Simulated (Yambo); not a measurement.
# HfO2 in Yambo: convergence with bands in self energy

HfO2:

```
Hf O
1.0
     0.00000    2.55750    2.55750
     2.55750    0.00000    2.55750
     2.55750    2.55750    0.00000
Hf O
1 2
Cartesian
  0.0000 0.0000 0.0000
  3.8363 3.8363 3.8363
  1.2788 1.2788 1.2788
```

Measurements of this composition are mostly on another form, of space group No. 14.

| Quantity | Value |
| --- | --- |
| Program | Yambo 5.3.0 |
| Task | G0W0 quasiparticle levels |
| Functional | PBE |
| Potentials or basis | PseudoDojo 0.4.1 SR PBE standard |
| Cutoff | 1143 eV |
| Density cutoff | 4572 eV |
| k mesh | 6 × 6 × 6 |
| Occupations | fixed |
| Spin | no spin polarisation |
| k mesh of the self-consistent run | 10 × 10 × 10 |
| Random integration of the Coulomb term | yes |
| Direction of the field or of q to 0 | x + y + z |
| Broadening | 0.1 eV |
| States corrected | Γ and the k points of the band edges |
| Frequency dependence of W | plasmon pole |
| Terminator of the band sum in the self-energy | none |
| Quasiparticle equation | linearised (Newton) |
| Imaginary frequency of the plasmon-pole fit | 27.2114 eV |
| Bands in the response | 212 |
| Bands in the self-energy | 32 |
| Cutoff of the response matrix | 12 Ry |
| Cutoff of exchange and Vxc | 84 Ry |
| Bands corrected (first, last) | [10, 13] |

These are the settings of the first run; the series varies bands in self energy, with any setting tied to it.

```
bands in self energy  quasiparticle gap at the points computed (eV)
                  32                                          4.949
                  52                                          4.995
                  92                                          5.041
                 212                                          5.098
```

Not settled before the last step: the quasiparticle gap at the points computed (to 0.05 eV). The tightest run that finished is the yardstick and may itself not be fully converged.

Caveat, for the tightest run too: this version prints the column dSc/dw multiplied by 27.2; spin-orbit coupling is left out, which moves the levels of the heavy elements.

Time and hardware: 4 timed runs behind this (inputs of 3 atoms) needed 67 s to 35 min of wall time each, on one thread of Arm Neoverse V2. The hosts were shared with other jobs, which can slow a run. The ground-state runs before Yambo's aren't counted.
